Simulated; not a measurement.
**InP3: Sn on a In site**

What does Sn on a In site do to the electrons of InP3 (R-3m host)? The defect is relaxed in a supercell and its densities are compared with the perfect crystal's.

Computed with an electronic-structure code (DFT PBE, scalar-relativistic, plane waves, PAW, unless a step's input says otherwise).

## 1. Starting point

The structure is trigonal, space group R-3m (No. 166). The conventional cell has a = 7.449 Å, b = 7.449 Å, c = 9.885 Å, α = 90.00°, β = 90.00°, γ = 120.00°. In (site symmetry 3m) has 6 P at 2.64 to 2.90 Å in its first shell of neighbours. P (site symmetry m) has 2 P at 2.20 Å and 2 In at 2.64 to 2.90 Å in its first shell of neighbours.

Coordinates:

```cif
data_structure
_symmetry_space_group_name_H-M 'R-3m:H'
_symmetry_Int_Tables_number 166
_cell_length_a 7.4490
_cell_length_b 7.4490
_cell_length_c 9.8850
_cell_angle_alpha 90.000
_cell_angle_beta 90.000
_cell_angle_gamma 120.000
_cell_volume 475.01
loop_
_atom_site_label
_atom_site_type_symbol
_atom_site_symmetry_multiplicity
_atom_site_Wyckoff_symbol
_atom_site_fract_x
_atom_site_fract_y
_atom_site_fract_z
_atom_site_occupancy
In1 In 6 c 0.33333 0.66667 0.94217 1
P1 P 18 h 0.51830 0.48170 0.27800 1
```

The runs take a perfect supercell of 64 atoms; the defect goes to fractional position (0.138, 0.138, 0.138).

## 2. The perfect supercell

The input, input.yaml:

```yaml
crystal:
  lattice:
    - [7.449, 4.300682, 6.59]
    - [-7.449, 4.300682, 6.59]
    - [0.0, -8.601364, 6.59]
  atoms:
    - { symbol: In, position: [0.13775, 0.13775, 0.13775] }
    - { symbol: In, position: [0.13775, 0.13775, 0.63775] }
    - { symbol: In, position: [0.13775, 0.63775, 0.13775] }
    - { symbol: In, position: [0.13775, 0.63775, 0.63775] }
    - { symbol: In, position: [0.63775, 0.13775, 0.13775] }
    - { symbol: In, position: [0.63775, 0.13775, 0.63775] }
    - { symbol: In, position: [0.63775, 0.63775, 0.13775] }
    - { symbol: In, position: [0.63775, 0.63775, 0.63775] }
    - { symbol: In, position: [0.36225, 0.36225, 0.36225] }
    - { symbol: In, position: [0.36225, 0.36225, 0.86225] }
    - { symbol: In, position: [0.36225, 0.86225, 0.36225] }
    - { symbol: In, position: [0.36225, 0.86225, 0.86225] }
    - { symbol: In, position: [0.86225, 0.36225, 0.36225] }
    - { symbol: In, position: [0.86225, 0.36225, 0.86225] }
    - { symbol: In, position: [0.86225, 0.86225, 0.36225] }
    - { symbol: In, position: [0.86225, 0.86225, 0.86225] }
    - { symbol: P, position: [0.39815, 0.1207, 0.39815] }
    - { symbol: P, position: [0.39815, 0.1207, 0.89815] }
    - { symbol: P, position: [0.39815, 0.6207, 0.39815] }
    - { symbol: P, position: [0.39815, 0.6207, 0.89815] }
    - { symbol: P, position: [0.89815, 0.1207, 0.39815] }
    - { symbol: P, position: [0.89815, 0.1207, 0.89815] }
    - { symbol: P, position: [0.89815, 0.6207, 0.39815] }
    - { symbol: P, position: [0.89815, 0.6207, 0.89815] }
    - { symbol: P, position: [0.39815, 0.39815, 0.1207] }
    - { symbol: P, position: [0.39815, 0.39815, 0.6207] }
    - { symbol: P, position: [0.39815, 0.89815, 0.1207] }
    - { symbol: P, position: [0.39815, 0.89815, 0.6207] }
    - { symbol: P, position: [0.89815, 0.39815, 0.1207] }
    - { symbol: P, position: [0.89815, 0.39815, 0.6207] }
    - { symbol: P, position: [0.89815, 0.89815, 0.1207] }
    - { symbol: P, position: [0.89815, 0.89815, 0.6207] }
    - { symbol: P, position: [0.1207, 0.39815, 0.39815] }
    - { symbol: P, position: [0.1207, 0.39815, 0.89815] }
    - { symbol: P, position: [0.1207, 0.89815, 0.39815] }
    - { symbol: P, position: [0.1207, 0.89815, 0.89815] }
    - { symbol: P, position: [0.6207, 0.39815, 0.39815] }
    - { symbol: P, position: [0.6207, 0.39815, 0.89815] }
    - { symbol: P, position: [0.6207, 0.89815, 0.39815] }
    - { symbol: P, position: [0.6207, 0.89815, 0.89815] }
    - { symbol: P, position: [0.10185, 0.3793, 0.10185] }
    - { symbol: P, position: [0.10185, 0.3793, 0.60185] }
    - { symbol: P, position: [0.10185, 0.8793, 0.10185] }
    - { symbol: P, position: [0.10185, 0.8793, 0.60185] }
    - { symbol: P, position: [0.60185, 0.3793, 0.10185] }
    - { symbol: P, position: [0.60185, 0.3793, 0.60185] }
    - { symbol: P, position: [0.60185, 0.8793, 0.10185] }
    - { symbol: P, position: [0.60185, 0.8793, 0.60185] }
    - { symbol: P, position: [0.3793, 0.10185, 0.10185] }
    - { symbol: P, position: [0.3793, 0.10185, 0.60185] }
    - { symbol: P, position: [0.3793, 0.60185, 0.10185] }
    - { symbol: P, position: [0.3793, 0.60185, 0.60185] }
    - { symbol: P, position: [0.8793, 0.10185, 0.10185] }
    - { symbol: P, position: [0.8793, 0.10185, 0.60185] }
    - { symbol: P, position: [0.8793, 0.60185, 0.10185] }
    - { symbol: P, position: [0.8793, 0.60185, 0.60185] }
    - { symbol: P, position: [0.10185, 0.10185, 0.3793] }
    - { symbol: P, position: [0.10185, 0.10185, 0.8793] }
    - { symbol: P, position: [0.10185, 0.60185, 0.3793] }
    - { symbol: P, position: [0.10185, 0.60185, 0.8793] }
    - { symbol: P, position: [0.60185, 0.10185, 0.3793] }
    - { symbol: P, position: [0.60185, 0.10185, 0.8793] }
    - { symbol: P, position: [0.60185, 0.60185, 0.3793] }
    - { symbol: P, position: [0.60185, 0.60185, 0.8793] }
basis:
  ecutwfc: 420
  fft_grid_basis: typed
kpoints:
  mp_grid: { grid: [3, 3, 3] }
hamiltonian:
  xc: pbe
  pseudopotentials: { kind: paw }
scf:
  occupations: { method: gaussian, width: 0.05 }
output:
  forces: true
  stress: false
  eigenvalues: true
  bader: false
  write_density: true
  volumetric_format: npy
```

On the command line:

```console
> dft run input.yaml --threads 8 --pin off --max-ram 16384MiB --backend cpu --events-out ev --progress --plain --runs-dir out
```

Log (excerpt; [...] marks lines left out):

```text
Warning: RAYON_NUM_THREADS=8 ignored (pool sized by the plan → 8); use --threads N
[...]
Pseudopotentials: kind: paw
Pseudopotential: In, paw, valence charge 13, recommended cutoff 420 eV (normal), In.paw
Pseudopotential: P, paw, valence charge 5, recommended cutoff 420 eV (normal), P.paw
Functional definition: PBE
[...]
Crystal: 64 atoms, lattice volume = 1266.695 Å³
Basis set: ecut = 420 eV, 24701 PW (Γ), exchange–correlation on 150×150×150 points (8 copies of the dense FFT grid, shifted against one another)
Bands: 288, of which v1, the nominal top of the filled ones, is band 224 counted from 1 (223 counted from 0)
Symmetry: 96 space group operations
[...]
SCF converged after 7 iterations
Free energy (F): -125843.130270 eV
[...]
E sigma→0 (E₀):  -125843.125340 eV
Entropy (-TS):   -0.009859 eV (-0.154 meV/atom)
Fermi energy:    8.440730 eV
[...]
--- Forces (eV/Å), atoms counted from 1 ---
  atom   1  In    -0.00000000     0.00000000    -0.12320715
  atom   2  In    -0.00000000     0.00000000    -0.12320715
  atom   3  In    -0.00000000     0.00000000    -0.12320715
  atom   4  In    -0.00000000     0.00000000    -0.12320715
  atom   5  In    -0.00000000     0.00000000    -0.12320715
  atom   6  In    -0.00000000     0.00000000    -0.12320715
  atom   7  In    -0.00000000     0.00000000    -0.12320715
  atom   8  In    -0.00000000     0.00000000    -0.12320715
[...]
--- Band table (eV; the first three rows and the last of 6) ---
[...]
```

Wall time 38 s (8 threads of Arm Neoverse V1, shared host); peak memory 9.9 GiB.

## 3. Relaxing the defect cell

Atoms within 3.2 Å of the site are nudged at random by about 0.03 Å, and the nearest get small starting moments, so that symmetry and spin can break.

Changes to input.yaml since step 2:

```diff
@@ -6,3 +6,3 @@
   atoms:
-    - { symbol: In, position: [0.13775, 0.13775, 0.13775] }
+    - { symbol: Sn, position: [0.1369217354, 0.1371405739, 0.1452472378], spin: 0.5 }
     - { symbol: In, position: [0.13775, 0.13775, 0.63775] }
@@ -46,5 +46,5 @@
     - { symbol: P, position: [0.6207, 0.89815, 0.89815] }
-    - { symbol: P, position: [0.10185, 0.3793, 0.10185] }
+    - { symbol: P, position: [0.0998030512, 0.379504777, 0.0994028585], spin: 0.5 }
     - { symbol: P, position: [0.10185, 0.3793, 0.60185] }
-    - { symbol: P, position: [0.10185, 0.8793, 0.10185] }
+    - { symbol: P, position: [0.1033202311, 0.8828675945, 0.1035940536] }
     - { symbol: P, position: [0.10185, 0.8793, 0.60185] }
@@ -54,3 +54,3 @@
     - { symbol: P, position: [0.60185, 0.8793, 0.60185] }
-    - { symbol: P, position: [0.3793, 0.10185, 0.10185] }
+    - { symbol: P, position: [0.382211433, 0.1002826194, 0.1028824537], spin: 0.5 }
     - { symbol: P, position: [0.3793, 0.10185, 0.60185] }
@@ -58,3 +58,3 @@
     - { symbol: P, position: [0.3793, 0.60185, 0.60185] }
-    - { symbol: P, position: [0.8793, 0.10185, 0.10185] }
+    - { symbol: P, position: [0.8796988308, 0.1033675954, 0.0987419781] }
     - { symbol: P, position: [0.8793, 0.10185, 0.60185] }
@@ -62,4 +62,4 @@
     - { symbol: P, position: [0.8793, 0.60185, 0.60185] }
-    - { symbol: P, position: [0.10185, 0.10185, 0.3793] }
-    - { symbol: P, position: [0.10185, 0.10185, 0.8793] }
+    - { symbol: P, position: [0.1013078986, 0.0982819395, 0.3767221189], spin: 0.5 }
+    - { symbol: P, position: [0.1005719593, 0.1028947118, 0.8846254883] }
     - { symbol: P, position: [0.10185, 0.60185, 0.3793] }
@@ -70,2 +70,4 @@
     - { symbol: P, position: [0.60185, 0.60185, 0.8793] }
+magnetization:
+  spin_polarized: true
 basis:
@@ -83,5 +85,10 @@
   stress: false
-  eigenvalues: true
+  eigenvalues: false
   bader: false
-  write_density: true
+  write_density: false
   volumetric_format: npy
+  populations: true
+relax:
+  adjacent_minimum: "off"
+  max_steps: 30
+  f_tol: 0.05
```

On the command line:

```console
> dft run input.yaml --threads 8 --pin off --max-ram 16384MiB --backend cpu --events-out ev --progress --plain --runs-dir out
```

Log:

```text
settings of this run that can trade accuracy for cost: output.eigenvalues: false. Do not mix this run's numbers with those of runs without the same settings; the input reference describes each key
Warning: RAYON_NUM_THREADS=8 ignored (pool sized by the plan → 8); use --threads N
Engine: dft, aarch64-unknown-linux-gnu
[... 1 set-up line as earlier in the session ...]
Pseudopotential: Sn, paw, valence charge 14, recommended cutoff 420 eV (normal), Sn.paw
[... 3 set-up lines as earlier in the session ...]
  parameter kappa = 0.804
  parameter beta = 0.06672455060314922
  exchange = pbe_x(kappa = kappa, mu = beta*pi^2/3)
  correlation = pbe_c(beta = beta)
Crystal: 64 atoms, lattice volume = 1266.695 Å³
Basis set: ecut = 420 eV, 24701 PW (Γ), exchange–correlation on 150×150×150 points (8 copies of the dense FFT grid, shifted against one another)
Bands: 290, of which v1, the nominal top of the filled ones, is band 225 counted from 1 (224 counted from 0)
Symmetry: 1 space group operations
Space group: P1 (ITA 1), of the structure as read, at distance tolerance 1.1e-4 Å
Magnetic group: BNS 1.1 (UNI 1), of the structure as read, at distance tolerance 1.1e-4 Å
k-points: 14 of 27 (time reversal used)
Non-local potential: Sn, projectors of the file, l = 0: 2, l = 1: 2, l = 2: 2, l = 3: 2
Non-local potential: In, projectors of the file, l = 0: 2, l = 1: 2, l = 2: 2, l = 3: 2
Non-local potential: P, projectors of the file, l = 0: 2, l = 1: 2, l = 2: 2
PAW form: soft (Blöchl's): semilocal exchange-correlation on the pseudo side does not see the compensation charge
PAW one-centre angular grid: Sn, 590 points (default); XC on 64 Gauss nodes
PAW one-centre angular grid: In, 590 points (default); XC on 64 Gauss nodes
PAW one-centre angular grid: P, 110 points (default); XC on 64 Gauss nodes
Initial density: superposition of atomic densities (chi_scale 0.1, normalization cell)
Starting moments: Σ|m| = 2 μB on 4 of 64 sites
Initial wavefunctions: pseudopotential atomic-orbital guess
Functional: x = pbe(κ = 0.804, μ = 0.2195149727645171), c = pbe(β = 0.06672455060314922)
SCF iter   1: F=—  HF=-126275.091698 eV  |F-HF|=—  |Δ(HF+E_count)|=         —  Δρ=1.98e-2 (↑1.95e-2 ↓1.98e-2)  dr2=2.38e1  dr2_m=2.40e-1  M=0.079 μB ∫|m|=0.409 μB  β_m=0.30  ethr=3.10e-3  ⟨swp⟩=8.2  Hψ=41534  notcnv=0  defer=364
preconditioner: auto → Kerker (q_TF=auto, 2.295 Å⁻¹)  [metal: Δε(μ)=0.014 eV  Ē_g=11.458 eV  σ=0.050 eV  W_gap=0.15  n_scr=256 (ndim 8)  ℏωp=22.1 eV  f_vac=0.000  D(μ)=6.17/eV (n_scr^D=18)]
spin=Collinear: Kerker preconditioning applied to the charge; magnetization (m = ρ↑ − ρ↓) channel mixes plain (no charge-response kernel on spin).
SCF iter   2: F=—  HF=-126272.301705 eV  |F-HF|=—  |Δ(HF+E_count)|=    2.79e0  Δρ=1.50e-2 (↑1.48e-2 ↓1.50e-2)  dr2=1.34e1  dr2_m=1.23e-1  M=0.019 μB ∫|m|=0.344 μB  β_m=0.30  ethr=3.10e-3  ⟨swp⟩=1.4  Hψ=9370  notcnv=0  defer=740
preconditioner: auto → Resta (q_TF=auto, 2.295 Å⁻¹)  ε∞=4.6  [insulator: Δε(μ)=0.069 eV  Ē_g=11.578 eV  σ=0.050 eV  W_gap=0.67  n_scr=256 (ndim 8)  ℏωp=22.1 eV  f_vac=0.000  D(μ)=3.70/eV (n_scr^D=6)  ε∞_Penn≈4.6]
spin=Collinear: Resta preconditioning applied to the charge; magnetization (m = ρ↑ − ρ↓) channel mixes plain (no charge-response kernel on spin).
SCF iter   3: F=—  HF=-126269.433234 eV  |F-HF|=—  |Δ(HF+E_count)|=    2.87e0  Δρ=3.65e-3 (↑3.44e-3 ↓3.65e-3)  dr2=2.58e-1  dr2_m=6.34e-2  M=0.005 μB ∫|m|=0.272 μB  β_m=0.30  ethr=2.99e-3  ⟨swp⟩=3.1  Hψ=10932  notcnv=0  defer=762
SCF iter   4: F=—  HF=-126269.336975 eV  |F-HF|=—  |Δ(HF+E_count)|=   9.63e-2  Δρ=2.23e-3 (↑2.21e-3 ↓2.23e-3)  dr2=8.35e-2  dr2_m=3.29e-2  M=0.004 μB ∫|m|=0.212 μB  β_m=0.30  ethr=5.74e-5  ⟨swp⟩=2.1  Hψ=15814  notcnv=0  defer=1682
[... 151 lines left out ...]
    - { symbol: P, position: [0.10204932299541844, 0.3766671481763705, 0.10207639529067951] }
    - { symbol: P, position: [0.10292759169064708, 0.37937216369651644, 0.6023144429695316] }
    - { symbol: P, position: [0.10159653920649891, 0.8783847558122841, 0.10179740191446168] }
    - { symbol: P, position: [0.1031144486818556, 0.8806220698225088, 0.6010787038733016] }
    - { symbol: P, position: [0.6022914537700597, 0.3794006787265935, 0.10298008425175181] }
    - { symbol: P, position: [0.6023307923605339, 0.3793391745575293, 0.6025315095700533] }
    - { symbol: P, position: [0.6010511994953619, 0.8806030832152768, 0.10321026517409382] }
    - { symbol: P, position: [0.602568255489413, 0.8797016399726202, 0.6027334313406052] }
    - { symbol: P, position: [0.3765833986549135, 0.1022098435349836, 0.10221869192733485] }
    - { symbol: P, position: [0.3794337483023705, 0.10290190478881334, 0.6025121756907155] }
    - { symbol: P, position: [0.3793759788455342, 0.602354325759777, 0.10288684574317813] }
    - { symbol: P, position: [0.37942632843444773, 0.6023272963977438, 0.6025731688160036] }
    - { symbol: P, position: [0.878403910123726, 0.10156749565929818, 0.10169836755183781] }
    - { symbol: P, position: [0.8806734850096546, 0.10308775996333208, 0.6010551821631597] }
    - { symbol: P, position: [0.8804902079770383, 0.6010488204965172, 0.10313836407253424] }
    - { symbol: P, position: [0.8797210640165406, 0.6025108847398204, 0.6026030194829031] }
    - { symbol: P, position: [0.10212083516552663, 0.10213142039202892, 0.3767461901107396] }
    - { symbol: P, position: [0.10164512614605042, 0.10169960545302298, 0.8785696363548285] }
    - { symbol: P, position: [0.10278503111039528, 0.6022323177521278, 0.379347781394479] }
    - { symbol: P, position: [0.10302924837254201, 0.6008641795062023, 0.880599858055489] }
    - { symbol: P, position: [0.6023049744215376, 0.10284779228470692, 0.37952932734304595] }
    - { symbol: P, position: [0.600831766231817, 0.10308212285649454, 0.8807406666358073] }
    - { symbol: P, position: [0.602363270828556, 0.6023293523544262, 0.37954605641569755] }
    - { symbol: P, position: [0.6026081633953475, 0.6025812142800886, 0.8799269158362959] }
--- Löwdin populations: 64 sites ---
  site symbol       q [e]    m [muB]
     0     Sn     13.5846     0.0000
     1     In     12.8646     0.0000
     2     In     12.8646    -0.0000
     3     In     12.8592    -0.0000
     4     In     12.8645    -0.0000
     5     In     12.8592    -0.0000
     6     In     12.8592    -0.0000
     7     In     12.8598    -0.0000
     8     In     12.8659     0.0000
     9     In     12.8658     0.0000
    10     In     12.8657     0.0000
    11     In     12.8629     0.0000
    12     In     12.8657     0.0000
    13     In     12.8628     0.0000
    14     In     12.8628     0.0000
    15     In     12.8558     0.0000
    16      P      4.9882    -0.0000
    17      P      4.9932     0.0000
    18      P      4.9821    -0.0000
    19      P      4.9823     0.0000
    20      P      4.9932    -0.0000
    21      P      4.9925    -0.0000
    22      P      4.9825    -0.0000
    23      P      4.9821     0.0000
    24      P      4.9881    -0.0000
    25      P      4.9821    -0.0000
    26      P      4.9931    -0.0000
    27      P      4.9827    -0.0000
    28      P      4.9932    -0.0000
    29      P      4.9826    -0.0000
    30      P      4.9925    -0.0000
    31      P      4.9821     0.0000
    32      P      4.9881    -0.0000
    33      P      4.9932     0.0000
    34      P      4.9932     0.0000
    35      P      4.9924    -0.0000
    36      P      4.9822    -0.0000
    37      P      4.9825    -0.0000
    38      P      4.9825    -0.0000
    39      P      4.9821     0.0000
    40      P      4.9789    -0.0000
    41      P      4.9819    -0.0000
    42      P      4.9865     0.0000
    43      P      4.9791    -0.0000
    44      P      4.9818     0.0000
    45      P      4.9827     0.0000
    46      P      4.9793     0.0000
    47      P      4.9817     0.0000
    48      P      4.9792    -0.0000
    49      P      4.9818    -0.0000
    50      P      4.9817    -0.0000
    51      P      4.9826     0.0000
    52      P      4.9862     0.0000
    53      P      4.9792    -0.0000
    54      P      4.9795     0.0000
    55      P      4.9817    -0.0000
    56      P      4.9790    -0.0000
    57      P      4.9862     0.0000
    58      P      4.9819    -0.0000
    59      P      4.9793     0.0000
    60      P      4.9818     0.0000
    61      P      4.9793     0.0000
    62      P      4.9827     0.0000
    63      P      4.9816     0.0000
  spilling = 0.007199 (of n_electrons = 449.000000)
settings of this run that can trade accuracy for cost: output.eigenvalues: false. Do not mix this run's numbers with those of runs without the same settings; the input reference describes each key
```

It took 21 min on 8 threads of Arm Neoverse V1, shared host; peak memory 14 GiB.

| step | energy from step 1 (eV) | largest force component (eV/Å) |
| --- | --- | --- |
| 1 | 0.000 | 0.836 |
| 2 | -0.127 | 0.443 |
| 3 | -0.192 | 0.035 |
| 4 | -0.192 | 0.035 |

[end of part 1 of 3]
